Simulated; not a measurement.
# BePd: phonon spectrum, part 2 of 2

Aim: for BePd, relax to small forces and stress and compute the phonon dispersion and the harmonic thermodynamics.

DFT PBEsol, scalar-relativistic, plane waves, PAW.

## Step 3: Phonons on a q mesh

input.yaml reads:

```yaml
crystal:
  lattice:
    - [2.7987467272, 0.0, 0.0]
    - [0.0, 2.7987467272, 0.0]
    - [0.0, 0.0, 2.7987467272]
  atoms:
    - { symbol: Be, position: [0.0, 0.0, 0.0] }
    - { symbol: Pd, position: [0.5, 0.5, 0.5] }
basis:
  ecutwfc: 420
kpoints:
  mp_grid: { grid: [16, 16, 16] }
hamiltonian:
  xc: pbesol
scf:
  occupations: { method: fermi_dirac, width: 0.15 }
output:
  eigenvalues: true
phonons:
  method: dfpt
  qmesh: [4, 4, 4]
  temperatures: { t_max: 1000, t_step: 100 }
  qpath:
    path:
      - [[0.0, 0.0, 0.0], [0.0, 0.5, 0.0], [0.5, 0.5, 0.0], [0.0, 0.0, 0.0], [0.5, 0.5, 0.5], [0.0, 0.5, 0.0]]
      - [[0.5, 0.5, 0.5], [0.5, 0.5, 0.0]]
    npoints: 8
```

Run with:

```sh
> dft run input.yaml --threads 1 --pin off --max-ram 2560MiB --backend cpu --events-out ev --progress --plain --runs-dir out
```

Output:

```text
Warning: RAYON_NUM_THREADS=1 ignored (pool sized by the plan → 1); use --threads N
Engine: dft, aarch64-unknown-linux-gnu
Pseudopotentials: kind: paw
Pseudopotential: Be, paw, valence charge 2, recommended cutoff 420 eV (normal), Be.paw
Pseudopotential: Pd, paw, valence charge 18, recommended cutoff 420 eV (normal), Pd.paw
Functional definition: PBEsol
  exchange = pbesol_x
  correlation = pbesol_c
Crystal: 2 atoms, lattice volume = 21.923 Å³
Basis set: ecut = 420 eV, 437 PW (Γ), exchange–correlation on 40×40×40 points (8 copies of the dense FFT grid, shifted against one another)
Bands: 14, of which v1, the nominal top of the filled ones, is band 10 counted from 1 (9 counted from 0)
Symmetry: 48 space group operations
k-points: 165 of 4096
Non-local potential: Be, projectors of the file, l = 0: 2, l = 1: 2, l = 2: 1
Non-local potential: Pd, projectors of the file, l = 0: 2, l = 1: 2, l = 2: 2, l = 3: 1
PAW form: soft (Blöchl's): semilocal exchange-correlation on the pseudo side does not see the compensation charge
PAW frozen core: Be, regenerated for the run's functional, and the local potential with it (the file was generated under x = pbe(κ = 0.804, μ = 0.2195149727645171), c = pbe(β = 0.06672455060314922))
PAW frozen core: Pd, regenerated for the run's functional, and the local potential with it (the file was generated under x = pbe(κ = 0.804, μ = 0.2195149727645171), c = pbe(β = 0.06672455060314922))
PAW one-centre angular grid: Be, 110 points (default); XC on 64 Gauss nodes
PAW one-centre angular grid: Pd, 590 points (default); XC on 64 Gauss nodes
Initial density: superposition of atomic densities (neutral atoms: chi_scale 0, normalization atom), corrected by the library's trained network
Initial wavefunctions: pseudopotential atomic-orbital guess
Functional: x = pbesol(κ = 0.804, μ = 0.12345679012345678), c = pbesol(β = 0.046)
SCF iter   1: F=—  HF=-6998.277037 eV  |F-HF|=—  |Δ(HF+E_count)|=         —  Δρ=8.63e-3  dr2=1.63e-2  ethr=1.77e-3  ⟨swp⟩=5.0  Hψ=12977  notcnv=0
preconditioner: auto → none  [metal: Δε(μ)=0.011 eV  Ē_g=10.894 eV  σ=0.150 eV  W_gap=0.02  n_scr=6 (ndim 8)  ℏωp=27.5 eV  f_vac=0.000  D(μ)=0.67/eV (n_scr^D=6)  sad-step TF]
SCF iter   2: F=—  HF=-6998.274101 eV  |F-HF|=—  |Δ(HF+E_count)|=   2.94e-3  Δρ=4.50e-3  dr2=4.79e-3  ethr=8.14e-5  ⟨swp⟩=1.0  Hψ=3630  notcnv=0
SCF iter   3: F=—  HF=-6998.273007 eV  |F-HF|=—  |Δ(HF+E_count)|=   1.09e-3  Δρ=2.31e-4  dr2=6.75e-6  ethr=2.39e-5  ⟨swp⟩=2.7  Hψ=3244  notcnv=0
SCF iter   4: F=—  HF=-6998.273001 eV  |F-HF|=—  |Δ(HF+E_count)|=   5.89e-6  Δρ=3.63e-5  dr2=7.98e-8  ethr=3.37e-8  ⟨swp⟩=2.6  Hψ=4048  notcnv=0
SCF iter   5: F=—  HF=-6998.273003 eV  |F-HF|=—  |Δ(HF+E_count)|=   1.84e-6  Δρ=2.35e-6  dr2=4.68e-10  ethr=3.99e-10  ⟨swp⟩=2.2  Hψ=3536  notcnv=0
SCF iter   6: F=-6998.273003 eV  HF=-6998.273003 eV  |F-HF|=0.00e0  |Δ(HF+E_count)|=  2.39e-10  Δρ=1.11e-7  dr2=1.11e-12  ethr=1.00e-12  ⟨swp⟩=5.5  Hψ=9802  notcnv=0
SCF 1 converged in 6 iterations: F = -6998.273003 eV  dr2 = 1.11e-12
Initial density: read from a saved state, or passed on in memory by an earlier SCF of this step, an earlier step, the calling program or the single point that the run made first
iter 1 solved again at ethr=4.96e-8 eV; its pass at ethr=3.10e-3 eV (dr2=9.92e-6 eV) is discarded
SCF iter   1: F=—  HF=-6998.273006 eV  |F-HF|=—  |Δ(HF+E_count)|=         —  Δρ=2.82e-7  dr2=1.11e-11  ethr=4.96e-8  ⟨swp⟩=2.8  Hψ=18661  notcnv=0
eigensolver tolerance schedule: the retry pair's looser diagonalisation over-reported the residual by 895173.25 of it (diagonalisation noise at an unbounded share of the residual, at the tolerance the schedule requests for it); recorded, not acted on — ethr = c·dr2/N_el stays at c = 1.0e-1
preconditioner: auto → none  [metal: Δε(μ)=0.011 eV  Ē_g=10.931 eV  σ=0.150 eV  W_gap=0.02  n_scr=6 (ndim 8)  ℏωp=27.5 eV  f_vac=0.000  D(μ)=0.68/eV (n_scr^D=6)]
SCF iter   2: F=—  HF=-6998.273003 eV  |F-HF|=—  |Δ(HF+E_count)|=   2.41e-6  Δρ=1.65e-7  dr2=4.59e-12  ethr=1.00e-12  ⟨swp⟩=2.8  Hψ=4452  notcnv=0
iter 3 did not close the SCF: its close was put off for the readings that it lacked (scf_convergence_deferred on its scf_iter line)
SCF iter   3: F=-6998.273003 eV  HF=-6998.273003 eV  |F-HF|=0.00e0  |Δ(HF+E_count)|=  9.09e-13  Δρ=7.95e-8  dr2=8.23e-13  ethr=1.00e-12  ⟨swp⟩=1.0  Hψ=2310  notcnv=0
iter 4 did not close the SCF: its close was put off for the readings that it lacked (scf_convergence_deferred on its scf_iter line)
SCF iter   4: F=-6998.273003 eV  HF=-6998.273003 eV  |F-HF|=2.73e-12  |Δ(HF+E_count)|=  1.82e-12  Δρ=1.38e-8  dr2=1.99e-14  ethr=1.00e-12  ⟨swp⟩=1.0  Hψ=2310  notcnv=0
iter 5 did not close the SCF: its close was put off for the readings that it lacked (scf_convergence_deferred on its scf_iter line)
SCF iter   5: F=-6998.273003 eV  HF=-6998.273003 eV  |F-HF|=3.64e-12  |Δ(HF+E_count)|=  9.09e-13  Δρ=5.33e-9  dr2=4.00e-15  ethr=1.00e-12  ⟨swp⟩=1.0  Hψ=2310  notcnv=0
iter 6 did not close the SCF: its close was put off for the readings that it lacked (scf_convergence_deferred on its scf_iter line)
SCF iter   6: F=-6998.273003 eV  HF=-6998.273003 eV  |F-HF|=0.00e0  |Δ(HF+E_count)|=  1.82e-12  Δρ=2.80e-9  dr2=1.09e-15  ethr=1.00e-12  ⟨swp⟩=1.0  Hψ=2310  notcnv=0
SCF iter   7: F=-6998.273003 eV  HF=-6998.273003 eV  |F-HF|=0.00e0  |Δ(HF+E_count)|=  9.09e-13  Δρ=1.22e-9  dr2=1.99e-16  ethr=1.00e-12  ⟨swp⟩=1.0  Hψ=5280  notcnv=0
SCF 2 converged in 7 iterations: F = -6998.273003 eV  dr2 = 1.99e-16
phonons: the bands overlap, so this run is a metal and interpolates without the dipole-dipole term. If the crystal is really an insulator or semiconductor, its LO-TO splitting is missing
NSCF: frozen V_eff on 165 k-points
NSCF: frozen V_eff on 405 k-points
DFPT response loops at q = (0, 0, 0) (fractional): preconditioner auto → Kerker (q_TF=auto, 2.687 Å⁻¹) (partly filled bands, converged f_vac=0.000); β = 1.00, the filter's whole step (`scf.mixing.beta` (0.50) is not read by the response loops under this deck's `scf.mixing.preconditioner`; to damp them name `kerker` or `kerker_dos`, under which they read `scf.mixing.beta`, and type it under 1.00, their step now; both keys bind the ground state too); Broyden in place of MSR1
NSCF: frozen V_eff on 2592 k-points
DFPT response loops at q = (0, 0, 0.25) (fractional): mixed as the last ones told, above
NSCF: frozen V_eff on 1458 k-points
DFPT response loops at q = (0, 0, -0.5) (fractional): mixed as the last ones told, above
NSCF: frozen V_eff on 4608 k-points
DFPT response loops at q = (0, 0.25, 0.25) (fractional): mixed as the last ones told, above
phonons.qmesh, q = [0.0000, 0.2500, 0.2500]: its response loops start from zero, take more passes and end by a threshold: the memory limit or budget leaves too little room for the subspace of the ground state's own states beside the solves, or none could be made (phonons.method)
NSCF: frozen V_eff on 2592 k-points
DFPT response loops at q = (0, 0.25, -0.5) (fractional): mixed as the last ones told, above
NSCF: frozen V_eff on 1458 k-points
DFPT response loops at q = (0, -0.5, -0.5) (fractional): mixed as the last ones told, above
NSCF: frozen V_eff on 4352 k-points
DFPT response loops at q = (0.25, 0.25, 0.25) (fractional): mixed as the last ones told, above
NSCF: frozen V_eff on 4608 k-points
DFPT response loops at q = (0.25, 0.25, -0.5) (fractional): mixed as the last ones told, above
phonons.qmesh, q = [0.2500, 0.2500, -0.5000]: its response loops start from zero, take more passes and end by a threshold: the memory limit or budget leaves too little room for the subspace of the ground state's own states beside the solves, or none could be made (phonons.method)
NSCF: frozen V_eff on 2592 k-points
DFPT response loops at q = (0.25, -0.5, -0.5) (fractional): mixed as the last ones told, above
NSCF: frozen V_eff on 810 k-points
DFPT response loops at q = (-0.5, -0.5, -0.5) (fractional): mixed as the last ones told, above
SCF converged after 6 iterations
Free energy (F): -6998.273003 eV
Harris-Foulkes:  -6998.273003 eV  (|F-HF|=0.00e0)
Internal energy: -6998.224574 eV  (E = F + TS)
E sigma→0 (E₀):  -6998.248789 eV
Entropy (-TS):   -0.048429 eV (-24.215 meV/atom)
Fermi energy:    17.119480 eV
--- Per-component energies (eV) ---
  E_band       = -186.554646
  E_kinetic    = 534.561691
  E_local      = -2185.773953  (includes V_loc(G=0)·N_el)
  E_nonlocal   = 221.981629
  E_hartree    = 903.348389
  E_xc         = -188.509939
  E_vxc        = -233.631535  (∫ρ·V_xc dr)
  E_paw        = -3741.538695  (= ΣΔE_a)
  E_vpaw       = -330.389428  (= ΣTr[D̂ρ^β])
  E_aug_tail   = 0.000218  (compensation charges beyond the density's cutoff)
  E_ewald      = -2542.605969
  E_core_change = 0.312055  (= ΣΔE_core)
  E_smearing   = -0.048429  (= −TS)
  E_closure    = -0.000000  (closes the sum)
  Σ components = -6998.273003   (vs F -6998.273003, Δ=0.00e0)
--- Band table (eV; the first three rows and the last of 165) ---
  k-point 0: bands = ["-68.2635", "-33.9188", "-33.9188", "-33.9188", "7.3270", "11.4194", "11.4194", "14.7809", "14.7809", "14.7809", "22.5294", "22.5294", "22.5294", "31.5051"]
  k-point 1: bands = ["-68.2629", "-33.9261", "-33.9182", "-33.9182", "7.4036", "11.4371", "11.4599", "14.7025", "14.7025", "14.7864", "22.2319", "22.6768", "22.6768", "31.3679"]
  k-point 2: bands = ["-68.2613", "-33.9470", "-33.9164", "-33.9164", "7.6275", "11.4879", "11.5763", "14.4906", "14.4906", "14.8020", "21.4726", "23.0967", "23.0967", "30.9905"]
  k-point 164: bands = ["-68.2190", "-34.0682", "-34.0682", "-34.0682", "10.6147", "10.6147", "10.6147", "15.9208", "15.9208", "21.9450", "22.7406", "22.7406", "22.7406", "23.9683"]
--- Phonons (Γ-DFPT): 2 representative perturbations + reference (Σ response iterations 6) ---
  ASR residual: 2.099e-4 → 0.000e0 eV/Å²; symmetrization residual: 7.597e-7 eV/Å²
  ASR residual per site (eV/Å²): 8.33e-5 2.10e-4
  Γ frequencies (cm⁻¹): 0.00 0.00 0.00 379.66 379.66 379.66
--- Phonons (arbitrary-q DFPT): 10 irreducible q on the 4×4×4 mesh ---
  q = [0.0000, 0.0000, 0.0000] (star 1, of the zone-centre solve; hermiticity 3.45e-7, symmetrization 3.64e-12): -0.00 0.00 0.00 379.66 379.66 379.66
  q = [0.0000, 0.0000, 0.2500] (star 6, 4 solved perturbations in 4032 linear systems a pass and spin channel, the states on 1296 of 4096 k-point pairs; hermiticity 2.17e-7, symmetrization 9.51e-13): 80.63 80.63 155.66 398.29 398.29 417.89
  q = [0.0000, 0.0000, -0.5000] (star 3, 4 solved perturbations in 2268 linear systems a pass and spin channel, the states on 729 of 4096 k-point pairs; hermiticity 2.79e-8, symmetrization 1.53e-8): 107.88 107.88 216.69 419.22 419.22 464.99
  q = [0.0000, 0.2500, 0.2500] (star 12, 4 solved perturbations in 7056 linear systems a pass and spin channel, the states on 2304 of 4096 k-point pairs; hermiticity 8.84e-7, symmetrization 1.72e-13): 94.56 119.98 165.69 372.22 397.06 437.52
  q = [0.0000, 0.2500, -0.5000] (star 12, 6 solved perturbations on 1296 of 4096 k-point pairs; hermiticity 1.13e-7, symmetrization 2.33e-9): 108.10 139.51 191.48 394.95 395.55 412.06
  q = [0.0000, -0.5000, -0.5000] (star 3, 4 solved perturbations in 2268 linear systems a pass and spin channel, the states on 729 of 4096 k-point pairs; hermiticity 1.77e-8, symmetrization 1.61e-11): 110.32 156.42 156.42 365.92 374.35 374.35
  q = [0.2500, 0.2500, 0.2500] (star 8, 2 solved perturbations on 2176 of 4096 k-point pairs; hermiticity 7.62e-8, symmetrization 1.55e-12): 143.93 143.93 164.58 393.11 393.11 410.82
  q = [0.2500, 0.2500, -0.5000] (star 12, 4 solved perturbations in 7056 linear systems a pass and spin channel, the states on 2304 of 4096 k-point pairs; hermiticity 9.11e-7, symmetrization 7.68e-13): 145.28 150.96 187.02 374.08 401.29 414.51
  q = [0.2500, -0.5000, -0.5000] (star 6, 4 solved perturbations in 4032 linear systems a pass and spin channel, the states on 1296 of 4096 k-point pairs; hermiticity 1.29e-7, symmetrization 9.23e-10): 149.82 184.57 184.57 395.95 395.95 396.84
  q = [-0.5000, -0.5000, -0.5000] (star 1, 2 solved perturbations on 405 of 4096 k-point pairs; hermiticity 3.38e-10, symmetrization 1.69e-10): 187.43 187.43 187.43 415.66 415.66 415.66
  sum rule: each row above includes the acoustic sum rule's correction from the zone centre's row sums; it moved no ω² by more than (1.59 cm⁻¹)²
  mesh force constants: q→R imaginary residual 1.80e-18; ASR residual 2.099e-4 → 0.000e0 eV/Å²; symmetrization residual 8.882e-15 eV/Å²
  interpolated dispersion: 50 rows × 6 modes
  density of states and harmonic sums: on the 24×24×24 q-mesh, interpolated from the force constants of a 4×4×4 supercell (no non-analytic term)
  largest difference from the sums on the solved wave vectors: F 1.11e-2 eV, S 1.51e-5 and C_V 4.02e-6 eV/K
  zero-point energy: 0.101062 eV/cell   skipped modes (ω ≤ 0): 3   left out of the sums: 3.62e-5 of the cell's modes: C_V's classical limit lies that fraction below 3 k_B per atom; for a crystal, a wire or a layer, F and S can be off by more, and a phonons.interpolated_qmesh denser along its periods is the remedy for the sampling
```

Run time: 18 min. Hardware: 1 thread of Arm Neoverse V2, shared host; peak memory 1.6 GiB.

Frequencies at the path's corners, from the force constants of the 4×4×4 mesh (cm⁻¹):

```
point              frequencies
    X  108 108 217 419 419 465
    M  110 156 156 366 374 374
    R  187 187 187 416 416 416
```

Phonon density of states in bins of 20 cm⁻¹:

| bin centre (cm⁻¹) | share of modes (%) |
| --- | --- |
| 10 | 0.0 |
| 30 | 0.1 |
| 50 | 0.5 |
| 70 | 1.2 |
| 90 | 3.2 |
| 110 | 10.4 |
| 130 | 7.6 |
| 150 | 7.5 |
| 170 | 10.5 |
| 190 | 7.8 |
| 210 | 1.1 |
| 230 | 0.0 |
| 250 | 0.0 |
| 270 | 0.0 |
| 290 | 0.0 |
| 310 | 0.0 |
| 330 | 0.0 |
| 350 | 0.0 |
| 370 | 8.0 |
| 390 | 19.1 |
| 410 | 15.7 |
| 430 | 5.8 |
| 450 | 1.3 |
| 470 | 0.1 |

phthermo.tsv, divided by the number of atoms:

```tsv
T (K)	F_vib (meV)	S (k_B)	C_V (k_B)
0	50.5	0.00	0.00
100	48.4	0.75	1.22
200	36.7	1.92	2.15
300	15.9	2.88	2.55
400	-12.4	3.64	2.73
500	-46.5	4.26	2.82
600	-85.6	4.78	2.87
700	-128.8	5.23	2.91
800	-175.6	5.62	2.93
900	-225.5	5.97	2.94
1000	-278.3	6.28	2.95
```

## Step 4: What came out

This closing draws on all 2 parts.

| quantity | value |
| --- | --- |
| highest frequency on the q mesh | 465 cm⁻¹ |
| zero-point energy | 50.5 meV/atom |
| S and C_V at 300 K | 2.88 and 2.55 k_B/atom |

What this shows: On the 4×4×4 q mesh all modes are real. At 300 K the heat capacity has reached 85 % of the Dulong–Petit value. In a metal such response values depend on mesh and smearing, which were not converged here.
